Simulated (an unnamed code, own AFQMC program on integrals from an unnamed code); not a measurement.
# The nitrogen atom (doublet): quantum Monte Carlo beside coupled cluster, cc-pVQZ

Aim: compute the nitrogen atom (doublet) with auxiliary-field quantum Monte Carlo on the same integrals as coupled cluster, and set the energies side by side.

The runs use the unnamed code, Gaussian basis, and an in-house AFQMC program on its integrals; all values are calculated; cc-pVQZ, frozen cores.

Plan: Full CI; PBE (unrestricted); r2SCAN (unrestricted); PBE0 (unrestricted); B3LYP (unrestricted); CCSD(T) on ROHF; wB97M-V (unrestricted); B2PLYP (unrestricted); CCSDT(Q) on ROHF; Phaseless AFQMC, CISD trial on ROHF; Phaseless AFQMC, single-determinant trial on ROHF; Free-projection AFQMC, CISD trial on ROHF; CCSD(T) on UHF; CCSDT(Q) on UHF; Phaseless AFQMC, single-determinant trial on UHF.

12 further runs of the same task are left out: 3 that didn't finish, 9 set aside as unsound or not needed.

**1. The atom**

A free atom, in its lowest state of this spin that the program finds.

1 atom, charge 0, spin multiplicity 2.

**2. Full CI**

in.yaml reads:

```yaml
crystal:
  periodic: [false, false, false]
  atoms:
    - {symbol: N, position_ang: [0.000000, 0.000000, 0.000000]}
basis:
  gaussian: {orbitals: cc-pVQZ}
magnetization: {spin_polarized: false, initial_magnetization: 1}
correlation: {method: fci, electrons: outside_noble_gas}
```

On the command line:

```bash
dft run in.yaml --threads 1 --pin off --events-out ev --progress --plain --max-ram 15360MiB --backend cuda --devices 0, --max-vram 18GiB
```

Output:

```text
Functional definition: HF
  name "HF"
  cite "Fock, Z. Phys. 61, 126 (1930) doi:10.1007/BF01340294"
  parent pbe
  exchange = exact_x
  correlation = 0
575 factors; integrals over basis functions are off by at most 2.1e-8 eV
mean field evaluation 1: about -1476.1123 eV, gradient 1.0e1 eV
mean field evaluation 2: about -1476.1123 eV, gradient 1.0e1 eV
mean field evaluation 4: about -1476.5704 eV, gradient 8.0e-1 eV
mean field evaluation 8: about -1476.5728 eV, gradient 2.3e-4 eV
mean field evaluation 16: about -1476.5728 eV, gradient 1.1e-4 eV
mean field evaluation 32: about -1476.3914 eV, gradient 8.8e0 eV
mean field evaluation 64: about -1476.5710 eV, gradient 5.1e-1 eV
mean field -1476.57281806 eV, -54.2630502067 hartree, gradient 2.0e-6 eV, S^2 0.750000; 7 other end points of the search recorded, 0 dependent functions left out
mean field evaluation 96: about -1478.4335 eV, gradient 3.0e0 eV
unrestricted determinant -1478.84184889 eV, -54.3464355517 hartree, S^2 1.7669
1 core orbitals not correlated: weight in the atoms' cores, before any rotation towards them, 1.000 or more for the frozen orbitals, at most 0.000 for the correlated occupied ones
reference -1476.57281806 eV, -54.2630502067 hartree; 3, 2 occupied and 51, 52 virtual orbitals, 575 factors
state -1481.26720102 eV, -54.4355655984 hartree
Total energy: -1481.26720102 eV, -54.4355655984 hartree
```

It took 18 s on 1 × H100 (card shared with other runs) with 1 thread, shared host.

From the report: 4,434,904 determinants, symmetry Au.

**3. PBE (unrestricted)**

in.yaml reads:

```yaml
crystal:
  periodic: [false, false, false]
  atoms:
    - {symbol: N, position_ang: [0.000000, 0.000000, 0.000000]}
basis:
  gaussian: {orbitals: cc-pVQZ}
magnetization: {spin_polarized: true, initial_magnetization: 1}
hamiltonian: {xc: {name: PBE}}
output: {orbitals: {seedname: orbitals}}
```

On the command line:

```bash
dft run in.yaml --threads 1 --pin off --events-out ev --progress --plain --max-ram 5120MiB --backend cpu
```

Output:

```text
Functional definition: PBE
  name "PBE"
  cite "Perdew, Burke & Ernzerhof, Phys. Rev. Lett. 77, 3865 (1996) doi:10.1103/PhysRevLett.77.3865"
  parent pbe
  parameter kappa = 0.804
  parameter beta = 0.06672455060314922
  exchange = pbe_x(kappa = kappa, mu = beta*pi^2/3)
  correlation = pbe_c(beta = beta)
186 factors; their error is unknown
mean field evaluation 1: about -1480.6636 eV, gradient 9.6e0 eV
mean field evaluation 2: about -1480.6915 eV, gradient 1.0e1 eV
mean field evaluation 4: about -1480.9071 eV, gradient 6.5e0 eV
mean field evaluation 8: about -1480.9891 eV, gradient 3.8e0 eV
mean field evaluation 16: about -1482.8772 eV, gradient 1.8e-3 eV
mean field evaluation 32: about -1482.8784 eV, gradient 1.4e-1 eV
mean field evaluation 64: about -1482.4387 eV, gradient 1.2e1 eV
mean field -1482.87723819 eV, -54.4947333733 hartree, gradient 1.2e-5 eV, S^2 1.755222; 4 other end points of the search recorded, 0 dependent functions left out
reference -1482.87725821 eV, -54.4947341089 hartree; 4, 3 occupied and 51, 52 virtual orbitals, 186 factors
Total energy: -1482.87725821 eV, -54.4947341089 hartree
```

Run time: 0.93 s. Hardware: 1 thread, shared host.

From the report: ⟨S²⟩ of the determinant 1.755 (pure doublet: 0.75). The determinant is far from a pure spin state, so its energy mixes those of several spin states (harmless only where they are near-degenerate, as at dissociation).

**4. r2SCAN (unrestricted)**

Edit in.yaml of step 3 so:

```diff
@@ -7,3 +7,2 @@
 magnetization: {spin_polarized: true, initial_magnetization: 1}
-hamiltonian: {xc: {name: PBE}}
-output: {orbitals: {seedname: orbitals}}
+hamiltonian: {xc: {name: r2SCAN}}
```

The command is unchanged.

Output:

```text
Functional definition: r2SCAN
  name "r2SCAN"
  cite "Furness, Kaplan, Ning, Perdew & Sun, J. Phys. Chem. Lett. 11, 8208 (2020) doi:10.1021/acs.jpclett.0c02405"
  cite "Furness, Kaplan, Ning, Perdew & Sun, J. Phys. Chem. Lett. 11, 9248 (2020) doi:10.1021/acs.jpclett.0c03077"
  parent r2scan
  parameter k0 = 0.174
  parameter k1 = 0.065
  parameter a1 = 4.9479
  exchange = r2scan_x(k0 = k0, k1 = k1, a1 = a1)
  correlation = r2scan_c
186 factors; their error is unknown
mean field evaluation 1: about -1481.7079 eV, gradient 8.6e0 eV
mean field evaluation 2: about -1481.7790 eV, gradient 8.4e0 eV
mean field evaluation 4: about -1483.9418 eV, gradient 7.4e0 eV
mean field evaluation 8: about -1484.1168 eV, gradient 1.2e-1 eV
mean field evaluation 16: about -1481.7079 eV, gradient 8.6e0 eV
mean field evaluation 32: about -1483.7162 eV, gradient 3.0e0 eV
mean field -1484.11679803 eV, -54.5402863572 hartree, gradient 2.2e-5 eV, S^2 1.760784; 3 other end points of the search recorded, 0 dependent functions left out
reference -1484.11680310 eV, -54.5402865435 hartree; 4, 3 occupied and 51, 52 virtual orbitals, 186 factors
Total energy: -1484.11680310 eV, -54.5402865435 hartree
```

It took 1.1 s on 1 thread, shared host.

From the report: ⟨S²⟩ of the determinant 1.761 (pure doublet: 0.75). The determinant is far from a pure spin state, so its energy mixes those of several spin states (harmless only where they are near-degenerate, as at dissociation).

**5. PBE0 (unrestricted)**

Edit in.yaml of step 4 so:

```diff
@@ -7,2 +7,3 @@
 magnetization: {spin_polarized: true, initial_magnetization: 1}
-hamiltonian: {xc: {name: r2SCAN}}
+hamiltonian: {xc: {name: PBE0}}
+output: {orbitals: {seedname: orbitals}}
```

The command is unchanged.

Output:

```text
Functional definition: PBE0
  name "PBE0"
  cite "Adamo & Barone, J. Chem. Phys. 110, 6158 (1999) doi:10.1063/1.478522"
  cite "Perdew, Burke & Ernzerhof, Phys. Rev. Lett. 77, 3865 (1996) doi:10.1103/PhysRevLett.77.3865"
  parent pbe
  parameter a = 0.25
  parameter kappa = 0.804
  parameter beta = 0.06672455060314922
  exchange = (1 - a)*pbe_x(kappa = kappa, mu = beta*pi^2/3) + a*exact_x
  correlation = pbe_c(beta = beta)
186 factors; their error is unknown
mean field evaluation 1: about -1481.0651 eV, gradient 6.9e0 eV
mean field evaluation 2: about -1481.1941 eV, gradient 2.7e0 eV
mean field evaluation 4: about -1481.2237 eV, gradient 4.2e-2 eV
mean field evaluation 8: about -1481.2202 eV, gradient 2.4e-3 eV
mean field evaluation 16: about -1483.1218 eV, gradient 2.5e-2 eV
mean field evaluation 32: about -1483.1216 eV, gradient 2.1e-5 eV
mean field -1483.12158559 eV, -54.5037129745 hartree, gradient 4.7e-6 eV, S^2 1.757122; 4 other end points of the search recorded, 0 dependent functions left out
reference -1483.12160117 eV, -54.5037135470 hartree; 4, 3 occupied and 51, 52 virtual orbitals, 186 factors
Total energy: -1483.12160117 eV, -54.5037135470 hartree
```

It took 0.51 s on 1 thread, shared host.

From the report: ⟨S²⟩ of the determinant 1.757 (pure doublet: 0.75). The determinant is far from a pure spin state, so its energy mixes those of several spin states (harmless only where they are near-degenerate, as at dissociation).

**6. B3LYP (unrestricted)**

Edit in.yaml of step 5 so:

```diff
@@ -7,3 +7,2 @@
 magnetization: {spin_polarized: true, initial_magnetization: 1}
-hamiltonian: {xc: {name: PBE0}}
-output: {orbitals: {seedname: orbitals}}
+hamiltonian: {xc: {name: B3LYP}}
```

Same command.

Output:

```text
Functional definition: B3LYP
  name "B3LYP"
  cite "Stephens, Devlin, Chabalowski & Frisch, J. Phys. Chem. 98, 11623 (1994) doi:10.1021/j100096a001"
  cite "Becke, Phys. Rev. A 38, 3098 (1988) doi:10.1103/PhysRevA.38.3098"
  cite "Lee, Yang & Parr, Phys. Rev. B 37, 785 (1988) doi:10.1103/PhysRevB.37.785"
  cite "Vosko, Wilk & Nusair, Can. J. Phys. 58, 1200 (1980) doi:10.1139/p80-159"
  parameter a0 = 0.2
  parameter ax = 0.72
  parameter ac = 0.81
  exchange = (1 - a0 - ax)*slater_x + ax*b88_x + a0*exact_x
  correlation = (1 - ac)*vwn_rpa_c + ac*lyp_c
186 factors; their error is unknown
mean field evaluation 1: about -1482.9512 eV, gradient 7.4e0 eV
mean field evaluation 2: about -1483.0747 eV, gradient 4.1e0 eV
mean field evaluation 4: about -1483.1438 eV, gradient 3.5e-2 eV
mean field evaluation 8: about -1483.1402 eV, gradient 2.0e-3 eV
mean field evaluation 16: about -1484.8557 eV, gradient 2.0e-2 eV
mean field evaluation 32: about -1484.8557 eV, gradient 1.6e-5 eV
mean field -1484.85564952 eV, -54.5674386485 hartree, gradient 3.8e-6 eV, S^2 1.755542; 4 other end points of the search recorded, 0 dependent functions left out
reference -1484.85578603 eV, -54.5674436653 hartree; 4, 3 occupied and 51, 52 virtual orbitals, 186 factors
Total energy: -1484.85578603 eV, -54.5674436653 hartree
```

Wall time 0.6 s (1 thread, shared host).

From the report: ⟨S²⟩ of the determinant 1.756 (pure doublet: 0.75). The determinant is far from a pure spin state, so its energy mixes those of several spin states (harmless only where they are near-degenerate, as at dissociation).

**7. CCSD(T) on ROHF**

in.yaml reads:

```yaml
crystal:
  periodic: [false, false, false]
  atoms:
    - {symbol: N, position_ang: [0.000000, 0.000000, 0.000000]}
basis:
  gaussian: {orbitals: cc-pVQZ}
magnetization: {spin_polarized: false, initial_magnetization: 1}
correlation: {method: ccsd_t, electrons: outside_noble_gas, hamiltonian_folder: ham}
```

On the command line:

```bash
dft run in.yaml --threads 1 --pin off --events-out ev --progress --plain --max-ram 15360MiB --backend cuda --devices 0, --max-vram 18GiB
```

Output:

```text
Functional definition: HF
  name "HF"
  cite "Fock, Z. Phys. 61, 126 (1930) doi:10.1007/BF01340294"
  parent pbe
  exchange = exact_x
  correlation = 0
329 factors; integrals over basis functions are off by at most 1.4e-4 eV
mean field evaluation 1: about -1476.1123 eV, gradient 1.0e1 eV
mean field evaluation 2: about -1476.1123 eV, gradient 1.0e1 eV
mean field evaluation 4: about -1476.5704 eV, gradient 8.1e-1 eV
mean field evaluation 8: about -1476.5728 eV, gradient 5.3e-4 eV
mean field evaluation 16: about -1476.5728 eV, gradient 1.1e-2 eV
mean field evaluation 32: about -1476.5728 eV, gradient 1.9e-6 eV
mean field evaluation 64: about -1476.5742 eV, gradient 5.6e-1 eV
mean field evaluation 96: about -1476.5722 eV, gradient 3.8e-1 eV
mean field evaluation 128: about -1476.5728 eV, gradient 1.4e-4 eV
mean field evaluation 160: about -1476.5703 eV, gradient 8.0e-1 eV
mean field -1476.57281811 eV, -54.2630502087 hartree, gradient 9.5e-6 eV, S^2 0.750000; 7 other end points of the search recorded, 0 dependent functions left out
mean field evaluation 192: about -1476.6941 eV, gradient 1.0e-3 eV
mean field evaluation 224: about -1478.8418 eV, gradient 5.0e-6 eV
mean field evaluation 256: about -1476.6454 eV, gradient 2.4e0 eV
mean field evaluation 288: about -1478.8418 eV, gradient 4.8e-4 eV
unrestricted determinant -1478.84184895 eV, -54.3464355540 hartree, S^2 1.7669
1 core orbitals not correlated: weight in the atoms' cores, before any rotation towards them, 1.000 or more for the frozen orbitals, at most 0.000 for the correlated occupied ones
reference -1476.57281811 eV, -54.2630502087 hartree; 3, 2 occupied and 51, 52 virtual orbitals, 329 factors
second order -3.35055517 eV of doubles, -0.08401221 eV of singles
cycle   1  -3.84998588 eV  change   -4.1e-1 eV  update   4.5e-2
cycle   2  -4.03847891 eV  change   -1.9e-1 eV  update   2.6e-2
cycle   3  -4.07435020 eV  change   -3.6e-2 eV  update   1.8e-2
cycle   4  -4.12513333 eV  change   -5.1e-2 eV  update   1.5e-2
cycle   5  -4.18678211 eV  change   -6.2e-2 eV  update   9.4e-3
cycle   6  -4.19780006 eV  change   -1.1e-2 eV  update   2.3e-3
cycle   7  -4.19926142 eV  change   -1.5e-3 eV  update   7.7e-4
cycle   8  -4.19873781 eV  change    5.2e-4 eV  update   2.5e-4
cycle   9  -4.19896671 eV  change   -2.3e-4 eV  update   4.5e-5
cycle  10  -4.19892036 eV  change    4.6e-5 eV  update   1.1e-5
cycle  11  -4.19893242 eV  change   -1.2e-5 eV  update   2.9e-6
cycle  12  -4.19893147 eV  change    9.6e-7 eV  update   7.4e-7
perturbative correction -0.23512203 eV, -0.0086405754 hartree
Total energy: -1481.00687161 eV, -54.4259986693 hartree
```

Wall time 4.8 s (1 × H100 (card shared with other runs) with 1 thread, shared host).

From the report: correlation -4.4341 eV; T1 0.014; largest double amplitude 0.32.

This run also writes the integrals to the folder ham.

**8. wB97M-V (unrestricted)**

in.yaml reads:

```yaml
crystal:
  periodic: [false, false, false]
  atoms:
    - {symbol: N, position_ang: [0.000000, 0.000000, 0.000000]}
basis:
  gaussian: {orbitals: cc-pVQZ}
magnetization: {spin_polarized: true, initial_magnetization: 1}
hamiltonian: {xc: {name: wB97M-V}}
output: {orbitals: {seedname: orbitals}}
```

On the command line:

```bash
dft run in.yaml --threads 1 --pin off --events-out ev --progress --plain --max-ram 5120MiB --backend cpu
```

Output:

```text
Functional definition: wB97M-V
  name "wB97M-V"
  cite "Mardirossian & Head-Gordon, J. Chem. Phys. 144, 214110 (2016) doi:10.1063/1.4952647"
  cite "Becke, J. Chem. Phys. 107, 8554 (1997) doi:10.1063/1.475007"
  cite "Vydrov & Van Voorhis, J. Chem. Phys. 133, 244103 (2010) doi:10.1063/1.3521275"
  # Of w^i u^j: cxij and so on, Table III.
  parameter omega = 0.3/bohr
  parameter cx = 0.15
  parameter cx01 = 1.007
  parameter cx10 = 0.259
  parameter css00 = 0.443
  parameter css04 = -1.437
  parameter css10 = -4.535
  parameter css20 = -3.390
  parameter css43 = 4.278
  parameter cos00 = 1.000
  parameter cos10 = 1.358
  parameter cos20 = 2.924
  parameter cos21 = -8.812
  parameter cos60 = -1.390
  parameter cos61 = 9.142
  parameter b = 6.0
  parameter c = 0.01
  gx(w, u) = 1 - cx + cx01*u + cx10*w
  gss(w, u) = css00 + css04*u^4 + css10*w + css20*w^2 + css43*w^4*u^3
  gos(w, u) = cos00 + cos10*w + (cos20 + cos21*u)*w^2 + (cos60 + cos61*u)*w^6
  exchange = spin_sum(e_x_unif_sr(omega)*gx(b97_w, b97_u_x)) + cx*exact_x_sr(omega) + exact_x_lr(omega)
  correlation = spin_sum(e_c_pw_mod_same_spin*gss(b97_w, b97_u_same))
      + integral(e_c_pw_mod_opposite_spin*gos(b97_w_opposite, b97_u_opposite)) + vv10(b, c)
186 factors; their error is unknown
39 factors; integrals over basis functions are off by at most 2.3e-5 eV
mean field evaluation 1: about -1482.6833 eV, gradient 5.4e0 eV
mean field evaluation 2: about -1482.7730 eV, gradient 1.0e0 eV
mean field evaluation 4: about -1482.7787 eV, gradient 4.9e-2 eV
mean field evaluation 8: about -1482.7751 eV, gradient 2.4e-3 eV
mean field evaluation 16: about -1484.0746 eV, gradient 1.9e-2 eV
mean field evaluation 32: about -1484.0744 eV, gradient 7.6e-2 eV
mean field -1484.07445084 eV, -54.5387301266 hartree, gradient 7.1e-6 eV, S^2 1.753528; 4 other end points of the search recorded, 0 dependent functions left out
reference -1484.07446815 eV, -54.5387307625 hartree; 4, 3 occupied and 51, 52 virtual orbitals, 186 factors
Total energy: -1484.07446815 eV, -54.5387307625 hartree
```

Run time: 1.6 s. Hardware: 1 thread, shared host.

From the report: ⟨S²⟩ of the determinant 1.754 (pure doublet: 0.75). The determinant is far from a pure spin state, so its energy mixes those of several spin states (harmless only where they are near-degenerate, as at dissociation).

**9. B2PLYP (unrestricted)**

in.yaml reads:

```yaml
crystal:
  periodic: [false, false, false]
  atoms:
    - {symbol: N, position_ang: [0.000000, 0.000000, 0.000000]}
basis:
  gaussian: {orbitals: cc-pVQZ}
magnetization: {spin_polarized: true, initial_magnetization: 1}
hamiltonian: {xc: {name: B2PLYP}}
correlation: {electrons: outside_noble_gas}
```

Same command.

Output:

```text
Functional definition: B2PLYP
  name "B2PLYP"
  cite "Grimme, J. Chem. Phys. 124, 034108 (2006) doi:10.1063/1.2148954"
  cite "Becke, Phys. Rev. A 38, 3098 (1988) doi:10.1103/PhysRevA.38.3098"
  cite "Lee, Yang & Parr, Phys. Rev. B 37, 785 (1988) doi:10.1103/PhysRevB.37.785"
  parameter a = 0.53
  parameter c = 0.27
  exchange = (1 - a)*b88_x + a*exact_x
  correlation = (1 - c)*lyp_c + c*(mp2_os + mp2_ss)
329 factors; integrals over basis functions are off by at most 1.4e-4 eV
mean field evaluation 1: about -1480.9252 eV, gradient 6.0e0 eV
mean field evaluation 2: about -1480.9255 eV, gradient 6.0e0 eV
mean field evaluation 4: about -1481.0677 eV, gradient 1.8e-1 eV
mean field evaluation 8: about -1481.0680 eV, gradient 2.8e-3 eV
mean field evaluation 16: about -1481.3862 eV, gradient 2.0e0 eV
mean field evaluation 32: about -1481.0680 eV, gradient 5.6e-6 eV
mean field -1482.93695780 eV, -54.4969280283 hartree, gradient 5.7e-6 eV, S^2 1.759214; 3 other end points of the search recorded, 0 dependent functions left out
1 core orbitals not correlated: weight in the atoms' cores, before any rotation towards them, 1.000 or more for the frozen orbitals, at most 0.000 for the correlated occupied ones
reference -1482.93704760 eV, -54.4969313284 hartree; 3, 2 occupied and 51, 52 virtual orbitals, 329 factors
second order -3.25221386 eV of doubles, -0.00000000 eV of singles
Total energy: -1483.81514534 eV, -54.5292008252 hartree
```

Run time: 0.6 s. Hardware: 1 thread, shared host.

From the report: ⟨S²⟩ of the determinant 1.759 (pure doublet: 0.75). The determinant is far from a pure spin state, so its energy mixes those of several spin states (harmless only where they are near-degenerate, as at dissociation).

**10. CCSDT(Q) on ROHF**

in.yaml reads:

```yaml
crystal:
  periodic: [false, false, false]
  atoms:
    - {symbol: N, position_ang: [0.000000, 0.000000, 0.000000]}
basis:
  gaussian: {orbitals: cc-pVQZ}
magnetization: {spin_polarized: false, initial_magnetization: 1}
correlation: {method: ccsdt_q, electrons: outside_noble_gas}
```

On the command line:

```bash
dft run in.yaml --threads 1 --pin off --events-out ev --progress --plain --max-ram 15360MiB --backend cuda --devices 0, --max-vram 18GiB
```

Output:

```text
Functional definition: HF
  name "HF"
  cite "Fock, Z. Phys. 61, 126 (1930) doi:10.1007/BF01340294"
  parent pbe
  exchange = exact_x
  correlation = 0
575 factors; integrals over basis functions are off by at most 2.1e-8 eV
mean field evaluation 1: about -1476.1123 eV, gradient 1.0e1 eV
mean field evaluation 2: about -1476.1123 eV, gradient 1.0e1 eV
mean field evaluation 4: about -1476.5704 eV, gradient 8.0e-1 eV
mean field evaluation 8: about -1476.5728 eV, gradient 2.3e-4 eV
mean field evaluation 16: about -1476.5728 eV, gradient 1.2e-2 eV
mean field evaluation 32: about -1476.5736 eV, gradient 1.3e-2 eV
mean field evaluation 64: about -1476.5728 eV, gradient 2.1e-2 eV
mean field evaluation 96: about -1476.5729 eV, gradient 3.7e-1 eV
mean field evaluation 128: about -1476.5728 eV, gradient 8.6e-5 eV
mean field evaluation 160: about -1476.5728 eV, gradient 5.0e-4 eV
mean field -1476.57281806 eV, -54.2630502067 hartree, gradient 2.0e-6 eV, S^2 0.750000; 7 other end points of the search recorded, 0 dependent functions left out
mean field evaluation 192: about -1476.6941 eV, gradient 5.3e-4 eV
mean field evaluation 224: about -1478.8418 eV, gradient 5.4e-2 eV
mean field evaluation 256: about -1478.8418 eV, gradient 3.6e-6 eV
unrestricted determinant -1478.84184889 eV, -54.3464355517 hartree, S^2 1.7669
1 core orbitals not correlated: weight in the atoms' cores, before any rotation towards them, 1.000 or more for the frozen orbitals, at most 0.000 for the correlated occupied ones
reference -1476.57281806 eV, -54.2630502067 hartree; 3, 2 occupied and 51, 52 virtual orbitals, 575 factors
second order -3.35055967 eV of doubles, -0.08401221 eV of singles
cycle   1  -3.84998714 eV  change   -4.1e-1 eV  update   4.9e-2
cycle   2  -4.17314819 eV  change   -3.2e-1 eV  update   2.9e-2
cycle   3  -4.16947860 eV  change    3.7e-3 eV  update   2.0e-2
cycle   4  -4.19804703 eV  change   -2.9e-2 eV  update   2.0e-2
cycle   5  -4.32730476 eV  change   -1.3e-1 eV  update   1.9e-2
cycle   6  -4.68423010 eV  change   -3.6e-1 eV  update   1.6e-2
cycle   7  -4.58589459 eV  change    9.8e-2 eV  update   6.4e-3
cycle   8  -4.71883036 eV  change   -1.3e-1 eV  update   6.5e-3
cycle   9  -4.65450527 eV  change    6.4e-2 eV  update   2.7e-3
cycle  10  -4.68816084 eV  change   -3.4e-2 eV  update   2.2e-3
cycle  11  -4.68535884 eV  change    2.8e-3 eV  update   2.4e-4
cycle  12  -4.68565018 eV  change   -2.9e-4 eV  update   4.6e-5
cycle  13  -4.68529184 eV  change    3.6e-4 eV  update   3.0e-5
cycle  14  -4.68526485 eV  change    2.7e-5 eV  update   5.3e-6
cycle  15  -4.68524344 eV  change    2.1e-5 eV  update   2.3e-6
cycle  16  -4.68524618 eV  change   -2.7e-6 eV  update   8.9e-7
cycle  17  -4.68524663 eV  change   -4.5e-7 eV  update   4.0e-7
perturbative correction -0.01439349 eV, -0.0005289510 hartree
WARN: these amplitudes may be one of several solutions (largest doubles amplitude 0.92, level shift 0.00 eV)
Total energy: -1481.27245818 eV, -54.4357587955 hartree
```

Run time: 6 s. Hardware: 1 × H100 (card shared with other runs) with 1 thread, shared host.

From the report: correlation -4.6996 eV; T1 0.015; largest double amplitude 0.92. The report flags that the cluster equations may have other roots.

[end of part 1 of 2]

Hardware used for the timed runs behind this: one thread (processor not recorded), plus one NVIDIA H100 GPU for 3 of the runs. Some GPUs were shared, and the unnamed code was a development build.
